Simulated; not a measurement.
# N₂ on a Cu(111) slab cut from the Fm-3m phase: a probe moved over the surface at fixed height, part 2 of 2

Aim: map the energy of N₂ on a Cu(111) slab cut from the Fm-3m phase (12 atoms of substrate and one adsorbate in a 2 × 2 cell) over two coordinates, and find its wells, ridges and stiffness.

DFT PBE+D3(BJ), scalar-relativistic, plane waves, PAW. The steps go on from the part before.

### Step 11. Point (2/6, 1/6) of the map's two axes

The input, input.yaml:

```yaml
crystal:
  lattice:
    - [5.0393684011, 0.0, 0.0]
    - [-2.5196842005, 4.3642210544, 0.0]
    - [0.0, 0.0, 22.8221943999]
  atoms:
    - { symbol: Cu, position: [0.3333333333, 0.1666666667, 0.1752679839] }
    - { symbol: Cu, position: [0.3333333333, 0.6666666667, 0.1752679839] }
    - { symbol: Cu, position: [0.8333333333, 0.1666666667, 0.1752679839] }
    - { symbol: Cu, position: [0.8333333333, 0.6666666667, 0.1752679839] }
    - { symbol: Cu, position: [0.1666666667, 0.3333333333, 0.2655783499] }
    - { symbol: Cu, position: [0.1666666667, 0.8333333333, 0.2655783499] }
    - { symbol: Cu, position: [0.6666666667, 0.3333333333, 0.2655783499] }
    - { symbol: Cu, position: [0.6666666667, 0.8333333333, 0.2655783499] }
    - { symbol: Cu, position: [0.0, 0.0, 0.3558901593] }
    - { symbol: Cu, position: [0.0, 0.5, 0.3558901593] }
    - { symbol: Cu, position: [0.5, 0.0, 0.3558901593] }
    - { symbol: Cu, position: [0.5, 0.5, 0.3558901593] }
    - { symbol: "N", position: [0.1666666667, 0.0833333333, 0.5136313448] }
    - { symbol: "N", position: [0.1666666667, 0.0833333333, 0.5618300403] }
basis:
  ecutwfc: 420
kpoints:
  mp_grid: { grid: [6, 6, 1] }
hamiltonian:
  xc: pbe
  dispersion: d3bj
scf:
  occupations: { method: gaussian, width: 0.1 }
output:
  forces: true
  eigenvalues: true
efield:
  axis: 3
  dipole_correction: true
  ramp_width: 0.04
```

Command:

```console
$ dft run input.yaml --threads 4 --pin off --max-ram 12288MiB --backend cpu --events-out ev --progress --plain --runs-dir out
```

The program printed (excerpt; [...] marks lines left out):

```text
[...]
SCF converged after 14 iterations
Free energy (F): -80271.116388 eV
[...]
E sigma→0 (E₀):  -80271.080180 eV
Entropy (-TS):   -0.072416 eV (-5.173 meV/atom)
Fermi energy:    1.790961 eV
Dipole field:    D = 0.003278 V/Å  (p = 0.009093 e·Å, saw-weighted, corrected)
Work function:   Φ+ = 4.7386 eV   Φ− = 4.8134 eV
Levels:          The Fermi level and band energies are counted from a zero that moves with the ramp; work functions are not
[...]
--- Forces (eV/Å), atoms counted from 1 ---
  atom   1  Cu     0.00077598     0.00044801    -0.03119811
  atom   2  Cu     0.00067452     0.00038944    -0.02421106
  atom   3  Cu    -0.00083285     0.00005890    -0.02656959
  atom   4  Cu    -0.00036542    -0.00075072    -0.02656959
  atom   5  Cu     0.00196698    -0.00318562     0.00246958
  atom   6  Cu    -0.00177534     0.00329627     0.00246958
  atom   7  Cu    -0.00191488    -0.00110556     0.00218468
  atom   8  Cu     0.00186259     0.00107537     0.00032075
[...]
--- Band table (eV; the first three rows and the last of 13) ---
[...]
```

It took 13 s on 4 threads of Intel Xeon 6975P-C (Granite Rapids), shared host; peak memory 1.9 GiB.

Read from this run: work function 4.74 eV (top face), 4.81 eV (bottom face); dipole along +c 0.009 e·Å per cell.

### Step 12. The run at (3/6, 2/6) of the map's two axes

input.yaml, as its differences from that of step 11:

```diff
@@ -18,4 +18,4 @@
     - { symbol: Cu, position: [0.5, 0.5, 0.3558901593] }
-    - { symbol: "N", position: [0.1666666667, 0.0833333333, 0.5136313448] }
-    - { symbol: "N", position: [0.1666666667, 0.0833333333, 0.5618300403] }
+    - { symbol: "N", position: [0.25, 0.1666666667, 0.5136313448] }
+    - { symbol: "N", position: [0.25, 0.1666666667, 0.5618300403] }
 basis:
@@ -32,2 +32,6 @@
   eigenvalues: true
+  write_density: true
+  write_potential: true
+  elf: true
+  volumetric_format: npy
 efield:
```

Command:

```console
$ dft run input.yaml --threads 4 --pin off --max-ram 12288MiB --backend cpu --events-out ev --progress --plain --runs-dir out
```

The program printed:

```text
Warning: RAYON_NUM_THREADS=4 ignored (pool sized by the plan → 4); use --threads N
Engine: dft, x86_64-unknown-linux-gnu
[... 4 set-up lines as earlier in the session ...]
  parameter kappa = 0.804
  parameter beta = 0.06672455060314922
  exchange = pbe_x(kappa = kappa, mu = beta*pi^2/3)
  correlation = pbe_c(beta = beta)
Crystal: 14 atoms, lattice volume = 501.927 Å³
Basis set: ecut = 420 eV, 9863 PW (Γ), exchange–correlation on 72×72×320 points (8 copies of the dense FFT grid, shifted against one another)
Bands: 143, of which v1, the nominal top of the filled ones, is band 119 counted from 1 (118 counted from 0)
Symmetry: 1 space group operations
Space group: P1 (ITA 1), of the structure as read, at distance tolerance 7.9e-5 Å
k-points: 20 of 36 (time reversal used)
Non-local potential: Cu, projectors of the file, l = 0: 3, l = 1: 2, l = 2: 3, l = 3: 1
Non-local potential: N, projectors of the file, l = 0: 2, l = 1: 2, l = 2: 1
PAW form: soft (Blöchl's): semilocal exchange-correlation on the pseudo side does not see the compensation charge
PAW one-centre angular grid: Cu, 590 points (default); XC on 64 Gauss nodes
PAW one-centre angular grid: N, 110 points (default); XC on 64 Gauss nodes
Initial density: superposition of atomic densities (neutral atoms: chi_scale 0, normalization atom), corrected by the library's trained network
Initial wavefunctions: pseudopotential atomic-orbital guess
Functional: x = pbe(κ = 0.804, μ = 0.2195149727645171), c = pbe(β = 0.06672455060314922)
SCF iter   1: F=—  HF=-80271.146083 eV  |F-HF|=—  |Δ(HF+E_count)|=         —  Δρ=3.15e-3  dr2=1.79e-1  ethr=1.77e-3  p=-0.102 e·Å  D=-3.69e-2 V/Å  ΔV_dip=0.84 eV  dr2_dipole=3.88e-2  V_vac-E_F(+/−)=5.56/4.71 eV  ⟨swp⟩=7.8  Hψ=12818  notcnv=0  defer=145
efield: sawtooth ramp at fractional position 0.8485 (placed from the atoms, in the widest stretch of the axis that holds none; the zero of the levels goes with the place), width 0.0400; the density the first Hamiltonian is built on has a dipole p = -0.102 e·Å; the dipole correction subtracts the counter field D = -3.69e-2 V/Å, which shifts the + side's vacuum level by +0.84 eV against the − side's; the planar-averaged density in the ramp window peaks in size at 6.5e-5 e/Å³
preconditioner: auto → LDOS  [metal: Δε(μ)=0.000 eV  Ē_g=8.231 eV  σ=0.100 eV  W_gap=0.00  n_scr=106 (ndim 8)  ℏωp=19.8 eV  f_vac=0.630  D(μ)=13.55/eV (n_scr^D=94)  β→1.0]
SCF iter   2: F=—  HF=-80271.131695 eV  |F-HF|=—  |Δ(HF+E_count)|=   1.44e-2  Δρ=5.19e-3  dr2=1.09e-1  ethr=7.54e-5  p=-0.009 e·Å  D=-3.21e-3 V/Å  ΔV_dip=0.07 eV  dr2_dipole=3.59e-3  V_vac-E_F(+/−)=4.85/4.78 eV  ⟨swp⟩=3.0  Hψ=4997  notcnv=0  defer=295
SCF iter   3: F=—  HF=-80271.125332 eV  |F-HF|=—  |Δ(HF+E_count)|=   6.36e-3  Δρ=3.37e-3  dr2=5.07e-2  ethr=4.60e-5  p=-0.010 e·Å  D=-3.71e-3 V/Å  ΔV_dip=0.08 eV  dr2_dipole=4.21e-3  V_vac-E_F(+/−)=4.84/4.76 eV  ⟨swp⟩=2.0  Hψ=4893  notcnv=0  defer=298
SCF iter   4: F=—  HF=-80271.117702 eV  |F-HF|=—  |Δ(HF+E_count)|=   7.63e-3  Δρ=1.08e-3  dr2=1.98e-2  ethr=2.13e-5  p=0.003 e·Å  D=1.16e-3 V/Å  ΔV_dip=-0.03 eV  dr2_dipole=1.21e-3  V_vac-E_F(+/−)=4.75/4.78 eV  ⟨swp⟩=2.0  Hψ=3951  notcnv=0  defer=298
SCF iter   5: F=—  HF=-80271.116750 eV  |F-HF|=—  |Δ(HF+E_count)|=   9.52e-4  Δρ=1.09e-3  dr2=1.07e-2  ethr=8.31e-6  p=0.003 e·Å  D=1.06e-3 V/Å  ΔV_dip=-0.02 eV  dr2_dipole=9.83e-4  V_vac-E_F(+/−)=4.77/4.79 eV  ⟨swp⟩=2.0  Hψ=2697  notcnv=0  defer=298
SCF iter   6: F=—  HF=-80271.116033 eV  |F-HF|=—  |Δ(HF+E_count)|=   7.17e-4  Δρ=6.53e-4  dr2=4.41e-3  ethr=4.48e-6  p=0.013 e·Å  D=4.56e-3 V/Å  ΔV_dip=-0.10 eV  dr2_dipole=1.13e-4  V_vac-E_F(+/−)=4.70/4.80 eV  ⟨swp⟩=2.0  Hψ=3305  notcnv=0  defer=298
SCF iter   7: F=—  HF=-80271.115796 eV  |F-HF|=—  |Δ(HF+E_count)|=   2.36e-4  Δρ=2.33e-4  dr2=4.89e-4  ethr=1.85e-6  p=0.010 e·Å  D=3.50e-3 V/Å  ΔV_dip=-0.08 eV  dr2_dipole=3.47e-5  V_vac-E_F(+/−)=4.74/4.82 eV  ⟨swp⟩=2.0  Hψ=4228  notcnv=0  defer=283
SCF iter   8: F=—  HF=-80271.115836 eV  |F-HF|=—  |Δ(HF+E_count)|=   3.98e-5  Δρ=1.55e-4  dr2=1.27e-4  ethr=2.05e-7  p=0.010 e·Å  D=3.57e-3 V/Å  ΔV_dip=-0.08 eV  dr2_dipole=6.26e-6  V_vac-E_F(+/−)=4.74/4.82 eV  ⟨swp⟩=2.0  Hψ=3976  notcnv=0  defer=283
SCF iter   9: F=—  HF=-80271.115818 eV  |F-HF|=—  |Δ(HF+E_count)|=   1.82e-5  Δρ=5.24e-5  dr2=3.94e-5  ethr=5.33e-8  p=0.009 e·Å  D=3.39e-3 V/Å  ΔV_dip=-0.08 eV  dr2_dipole=4.69e-6  V_vac-E_F(+/−)=4.74/4.82 eV  ⟨swp⟩=2.0  Hψ=3749  notcnv=0  defer=283
SCF iter  10: F=—  HF=-80271.115679 eV  |F-HF|=—  |Δ(HF+E_count)|=   1.39e-4  Δρ=3.15e-5  dr2=1.90e-5  ethr=1.66e-8  p=0.009 e·Å  D=3.28e-3 V/Å  ΔV_dip=-0.07 eV  dr2_dipole=2.19e-6  V_vac-E_F(+/−)=4.74/4.82 eV  ⟨swp⟩=2.0  Hψ=3637  notcnv=0  defer=283
SCF iter  11: F=—  HF=-80271.115682 eV  |F-HF|=—  |Δ(HF+E_count)|=   3.54e-6  Δρ=2.60e-5  dr2=8.32e-6  ethr=7.98e-9  p=0.009 e·Å  D=3.10e-3 V/Å  ΔV_dip=-0.07 eV  dr2_dipole=1.52e-6  V_vac-E_F(+/−)=4.74/4.81 eV  ⟨swp⟩=2.0  Hψ=3847  notcnv=0  defer=283
SCF iter  12: F=—  HF=-80271.115683 eV  |F-HF|=—  |Δ(HF+E_count)|=   1.41e-7  Δρ=1.14e-5  dr2=2.61e-6  ethr=3.49e-9  p=0.009 e·Å  D=3.07e-3 V/Å  ΔV_dip=-0.07 eV  dr2_dipole=6.53e-7  V_vac-E_F(+/−)=4.74/4.81 eV  ⟨swp⟩=1.5  Hψ=2653  notcnv=0  defer=283
SCF iter  13: F=—  HF=-80271.115683 eV  |F-HF|=—  |Δ(HF+E_count)|=   7.39e-7  Δρ=1.08e-5  dr2=6.54e-7  ethr=1.10e-9  p=0.009 e·Å  D=3.07e-3 V/Å  ΔV_dip=-0.07 eV  dr2_dipole=1.31e-7  V_vac-E_F(+/−)=4.74/4.81 eV  ⟨swp⟩=2.0  Hψ=3857  notcnv=0  defer=283
SCF iter  14: F=-80271.115684 eV  HF=-80271.115683 eV  |F-HF|=8.67e-8  |Δ(HF+E_count)|=   2.32e-7  Δρ=3.82e-6  dr2=8.97e-8  ethr=4.20e-11  p=0.009 e·Å  D=3.08e-3 V/Å  ΔV_dip=-0.07 eV  dr2_dipole=1.22e-8  V_vac-E_F(+/−)=4.74/4.81 eV  ⟨swp⟩=20.3  Hψ=25915  notcnv=0
SCF 1 converged in 14 iterations: F = -80271.115684 eV  dr2 = 8.97e-8
WARN: The output density's exchange-correlation potential varies sharply where the density is thin. Do not read a vacuum level from v_tot or v_xc, or from such a field of the output density. On a cell that repeats whose density bears no net charge and no dipole along the vacuum's axis use v_es (v_loc + v_h of the components); under efield.dipole_correction with no amplitude use v_es + v_field, which holds any external_charges[].barrier, or the levels of the report's work_function block, which leave it out; under a non-zero efield.amplitude the vacuum is tilted and has no level; on a cell that repeats and bears such a dipole with no correction it is tilted too, and efield.dipole_correction with no amplitude gives each side of its ramp a level where efield: is served; in a cell that repeats whose density bears a net charge (total_charge, or a fill off its count) it is curved and has none; of a slab under crystal.periodic whose density bears no net charge use v_es, which has a level on each side, short of where the two are joined; of another it falls or rises all the way out and has none; of a slab beside external_charges read slab_vacuum_level instead, which it has where they leave it neutral. The grid or the basis barely resolves most such structure, and the values can differ between equally converged runs; as a rule a tighter scf.convergence.dr2_threshold does not remove it. Where the density itself ripples (under the LDA too) a higher basis.ecutwfc lessens it. The files hold the spikes' plane waves up to the density's cutoff. Files: v_tot_of_output_density and the like, and their columns of v_z.tsv (output.write_potential); v_xc_of_output_density and the like, and their columns of v_comp_z.tsv (output.write_potential_components). Measured: with its Gaussian average of σ = 0.25 Å subtracted twice, the exchange-correlation potential is over 0.1 eV at 3105 of the grid points where the equally averaged density (valence and model cores) is under 1e-3 e/Å³, and 1.87 eV at the most among them, at an averaged density of 3.6e-4 e/Å³. The input density's (outcome.potential() and, of a run that writes arrays, v_tot and v_xc) is over 0.1 eV, so measured, at 3749 points of its own thin density, 1.87 eV at the most. See output.write_potential in the manual, Limitations
SCF converged after 14 iterations
Free energy (F): -80271.115684 eV
Harris-Foulkes:  -80271.115683 eV  (|F-HF|=8.67e-8)
Internal energy: -80271.043249 eV  (E = F + TS)
E sigma→0 (E₀):  -80271.079466 eV
Entropy (-TS):   -0.072435 eV (-5.174 meV/atom)
Fermi energy:    1.789852 eV
Dipole field:    D = 0.003173 V/Å  (p = 0.008800 e·Å, saw-weighted, corrected)
Work function:   Φ+ = 4.7412 eV   Φ− = 4.8136 eV
Levels:          The Fermi level and band energies are counted from a zero that moves with the ramp; work functions are not
--- Per-component energies (eV) ---
  E_band       = -7787.122997
  E_kinetic    = 3849.533250
  E_local      = -485832.677542  (includes V_loc(G=0)·N_el)
  E_nonlocal   = 4782.971359
  E_hartree    = 238206.315364
  E_xc         = -1184.456399
  E_vxc        = -1524.930216  (∫ρ·V_xc dr)
  E_paw        = -20217.611137  (= ΣΔE_a)
  E_vpaw       = -5476.157844  (= ΣTr[D̂ρ^β])
  E_aug_tail   = 0.003229  (compensation charges beyond the density's cutoff)
  E_efield     = 0.000014  (sawtooth field / dipole correction)
  E_vefield    = 1.577380  (∫n·V_field dr)
  E_ewald      = 180129.750127
  E_disp       = -4.871513  (pairwise vdW)
  E_smearing   = -0.072435  (= −TS)
  E_closure    = -0.000000  (closes the sum)
  Σ components = -80271.115684   (vs F -80271.115684, Δ=0.00e0)
--- Forces (eV/Å), atoms counted from 1 ---
  atom   1  Cu     0.00054731     0.00000886    -0.03207826
  atom   2  Cu     0.00045866     0.00064647    -0.02516049
  atom   3  Cu    -0.00061476    -0.00037798    -0.02602467
  atom   4  Cu    -0.00020879    -0.00023626    -0.02575696
  atom   5  Cu     0.00283551    -0.00237716     0.00269881
  atom   6  Cu    -0.00079916     0.00353019     0.00243339
  atom   7  Cu    -0.00278609    -0.00143157     0.00233300
  atom   8  Cu     0.00084715     0.00029980    -0.00025821
  atom   9  Cu    -0.00439207    -0.00391090     0.03696346
  atom  10  Cu    -0.00267033     0.00057289     0.03419281
  atom  11  Cu     0.00579508    -0.00266003     0.03165576
  atom  12  Cu     0.00196846     0.00653116     0.03342519
  atom  13  N     -0.00138327    -0.00084804    -0.36373255
  atom  14  N      0.00040219     0.00025245     0.32907904
  max |Σ_I F_I| component: 2.30e-4 eV/Å
--- Band table (eV; the first three rows and the last of 20) ---
  k-point 0: bands = ["-110.8996", "-110.8892", "-110.8888", "-110.8862", "-110.5775", "-110.5727", "-110.5667", "-110.5664", "-110.5661", "-110.5616", "-110.5615", "-110.5615", "-68.3309", "-68.3302", "-68.3301", "-68.2585", "-68.2578", "-68.2566", "-68.2561", "-68.2450", "-68.2446", "-68.2417", "-68.2322", "-68.2322", "-68.0154", "-68.0153", "-68.0152", "-68.0101", "-68.0101", "-68.0101", "-67.9443", "-67.9439", "-67.9436", "-67.9394", "-67.9394", "-67.9394", "-67.9197", "-67.9197", "-67.9152", "-67.9152", "-67.9098", "-67.9018", "-67.8993", "-67.8990", "-67.8985", "-67.8932", "-67.8932", "-67.8930", "-21.8703", "-7.2061", "-7.1389", "-5.2581", "-5.2578", "-5.0906", "-3.9738", "-3.5901", "-3.1651", "-3.1649", "-3.1649", "-2.9232", "-2.9227", "-2.9225", "-2.5115", "-2.5115", "-2.5111", "-2.4362", "-2.4361", "-2.4360", "-1.7507", "-1.7507", "-1.7502", "-1.3818", "-1.3817", "-1.3814", "-1.3194", "-1.2960", "-1.2960", "-1.2120", "-1.0354", "-1.0344", "-1.0343", "-1.0200", "-1.0200", "-0.8859", "-0.8859", "-0.7987", "-0.7986", "-0.7981", "-0.3586", "-0.3585", "-0.3377", "-0.3376", "-0.3362", "-0.2815", "-0.2812", "-0.2811", "-0.0161", "-0.0161", "0.1102", "0.1109", "0.1111", "0.1848", "0.1849", "0.1850", "0.1966", "0.1974", "0.1975", "0.2035", "0.2035", "0.2378", "0.4813", "0.4814", "0.4816", "0.4930", "0.4931", "0.4931", "1.6442", "1.7966", "1.7969", "1.7982", "2.9907", "2.9918", "2.9938", "3.3881", "3.3892", "3.3903", "4.4250", "4.4355", "5.7512", "6.2635", "6.5204", "6.5234", "6.5280", "6.6674", "7.6488", "7.6611", "7.6747", "7.7577", "8.1293", "8.4435", "8.4620", "8.4694", "9.9031"]
[... 3 lines left out ...]
```

Wall time 26 s (4 threads of Intel Xeon 6975P-C (Granite Rapids), shared host); peak memory 2.2 GiB.

Read from this run: work function 4.74 eV (top face), 4.81 eV (bottom face); dipole along +c 0.009 e·Å per cell.

Plane-averaged electrostatic potential energy of an electron across the slab, counted from the Fermi level:

(z (Å), V (eV)): (0.00, 4.81), (0.29, 4.81), (0.86, 4.80), (1.14, 4.79), (1.43, 4.76), (2.00, 4.57), (2.28, 4.31), (2.57, 3.75), (3.14, -0.21), (3.42, -7.37), (3.71, -14.99), (4.28, -15.23), (4.56, -7.90), (4.85, -1.33), (5.42, -5.99), (5.71, -13.97), (5.99, -18.03), (6.56, -10.10), (6.85, -2.52), (7.13, -0.33), (7.70, -12.03), (7.99, -17.24), (8.27, -17.09), (8.84, -3.22), (9.13, 1.55), (9.41, 3.25), (9.70, 4.04), (10.27, 4.55), (10.56, 4.55), (10.84, 4.33), (11.41, 1.56), (11.70, 0.26), (11.98, 0.80), (12.55, 0.85), (12.84, 0.24), (13.12, 1.49), (13.69, 4.34), (13.98, 4.60), (14.26, 4.69), (14.83, 4.74), (15.12, 4.74), (15.40, 4.74), (15.98, 4.74), (16.26, 4.74), (16.55, 4.74), (17.12, 4.74), (17.40, 4.74), (17.69, 4.74), (18.26, 4.74), (18.54, 4.74)

Density in a lattice plane of the grid's cell (edges 5.04 and 22.82 Å, at 0.167 of the third edge), which holds Cu and N.

Ten even steps from ' ' (0.00 e/Å³) to '@' (5.27 e/Å³):
```
            
            
            
            
            
            
            
            
  ====      
  ----      
            
            
....  ....  
            
....  ....  
    @@    @@
    @@    @@
            
            
            
```
Columns run along the first of these edges and rows up along the second, over one cell in 6 and 20 even steps from the bottom left corner. Atoms in the plane (fractional): Cu at (0.33, 0.18), Cu at (0.83, 0.18), N at (0.25, 0.51), N at (0.25, 0.56).

ELF in the same plane.

Values, 12 rows by 6 columns:
```
0.00 0.00 0.00 0.00 0.00 0.00
0.00 0.00 0.00 0.00 0.00 0.00
0.00 0.00 0.00 0.00 0.00 0.00
0.02 0.11 0.11 0.02 0.00 0.00
0.55 0.93 0.93 0.56 0.01 0.01
0.48 0.86 0.86 0.48 0.00 0.00
0.15 0.12 0.14 0.15 0.17 0.21
0.17 0.17 0.26 0.17 0.17 0.26
0.17 0.17 0.28 0.17 0.17 0.28
0.18 0.18 0.79 0.18 0.18 0.79
0.07 0.07 0.06 0.07 0.07 0.06
0.00 0.00 0.00 0.00 0.00 0.00
```
Columns run along the first of these edges and rows up along the second, over one cell in 6 and 12 even steps from the bottom left corner. Atoms in the plane (fractional): Cu at (0.33, 0.18), Cu at (0.83, 0.18), N at (0.25, 0.51), N at (0.25, 0.56).

Both are smooth fields of the valence electrons: close to the nuclei they are not physical.

Outside the cores ELF peaks at 0.96 beside N, off the lines to its neighbours, 0.9 Å from N; 0.85 on the N–N line, 0.5 Å from N.

### Step 13. All points together

10 points were computed, 26 more follow by symmetry. Energies in meV, from the lowest computed point:

| position of N13 along the second surface vector, from above Cu9 ↓, position of N13 along the first surface vector, from above Cu9 → | 0/6 | 1/6 | 2/6 | 3/6 | 4/6 | 5/6 |
| --- | --- | --- | --- | --- | --- | --- |
| 5/6 | 0.47 | 1.20 | 1.92 | 1.92 | 1.20 | 0.47 |
| 4/6 | 1.42 | 1.92 | 2.17 | 1.92 | 1.42 | 1.17 |
| 3/6 | 1.90 | 1.92 | 1.92 | 1.90 | 1.88 | 1.88 |
| 2/6 | 1.42 | 1.20 | 1.42 | 1.88 | 2.11 | 1.88 |
| 1/6 | 0.47 | 0.47 | 1.17 | 1.88 | 1.88 | 1.17 |
| 0/6 | 0.00 | 0.47 | 1.42 | 1.90 | 1.42 | 0.47 |

Energy (meV) at eleven even steps along the easiest path on the interpolated surface, from (0/6, 0/6) of the map's two axes: 0.00, 0.13, 0.55, 1.11, 1.62, 1.89, 1.70, 1.23, 0.66, 0.19, 0.00.

### Step 14. Outcome

This closing draws on all 2 parts.

```
                                                         quantity                                                                  value
                                                     lowest point  the top site over a surface Cu atom, (0/6, 0/6) of the map's two axes
                                           highest computed point            (2/6, 4/6) of the map's two axes, 2.17 meV above the lowest
                                              time for all points                                      2.5 min on 4 threads, shared host
        step 6, run with ecutwfc 250 eV, xc rpbe (against step 5)               converged; the largest force goes from 0.36 to 0.73 eV/Å
step 9, run with ecutrho_ratio 12, accuracy high (against step 8)                                                           0.0 meV/atom
```

**Reading.** The lowest computed point is at the top site over a surface Cu atom, (0/6, 0/6) of the map's two axes. The grid shows no well of another kind. The highest computed point, a threefold hollow over a second-layer Cu atom, (2/6, 4/6) of the map's two axes, lies 2.17 meV above the lowest. On the interpolated surface the easiest way out of the lowest well to its copy in the next cell or period passes a barrier of about 1.9 meV. The host is rigid and the atom is kept to this plane, so wells and barriers of the map are not those of diffusion.
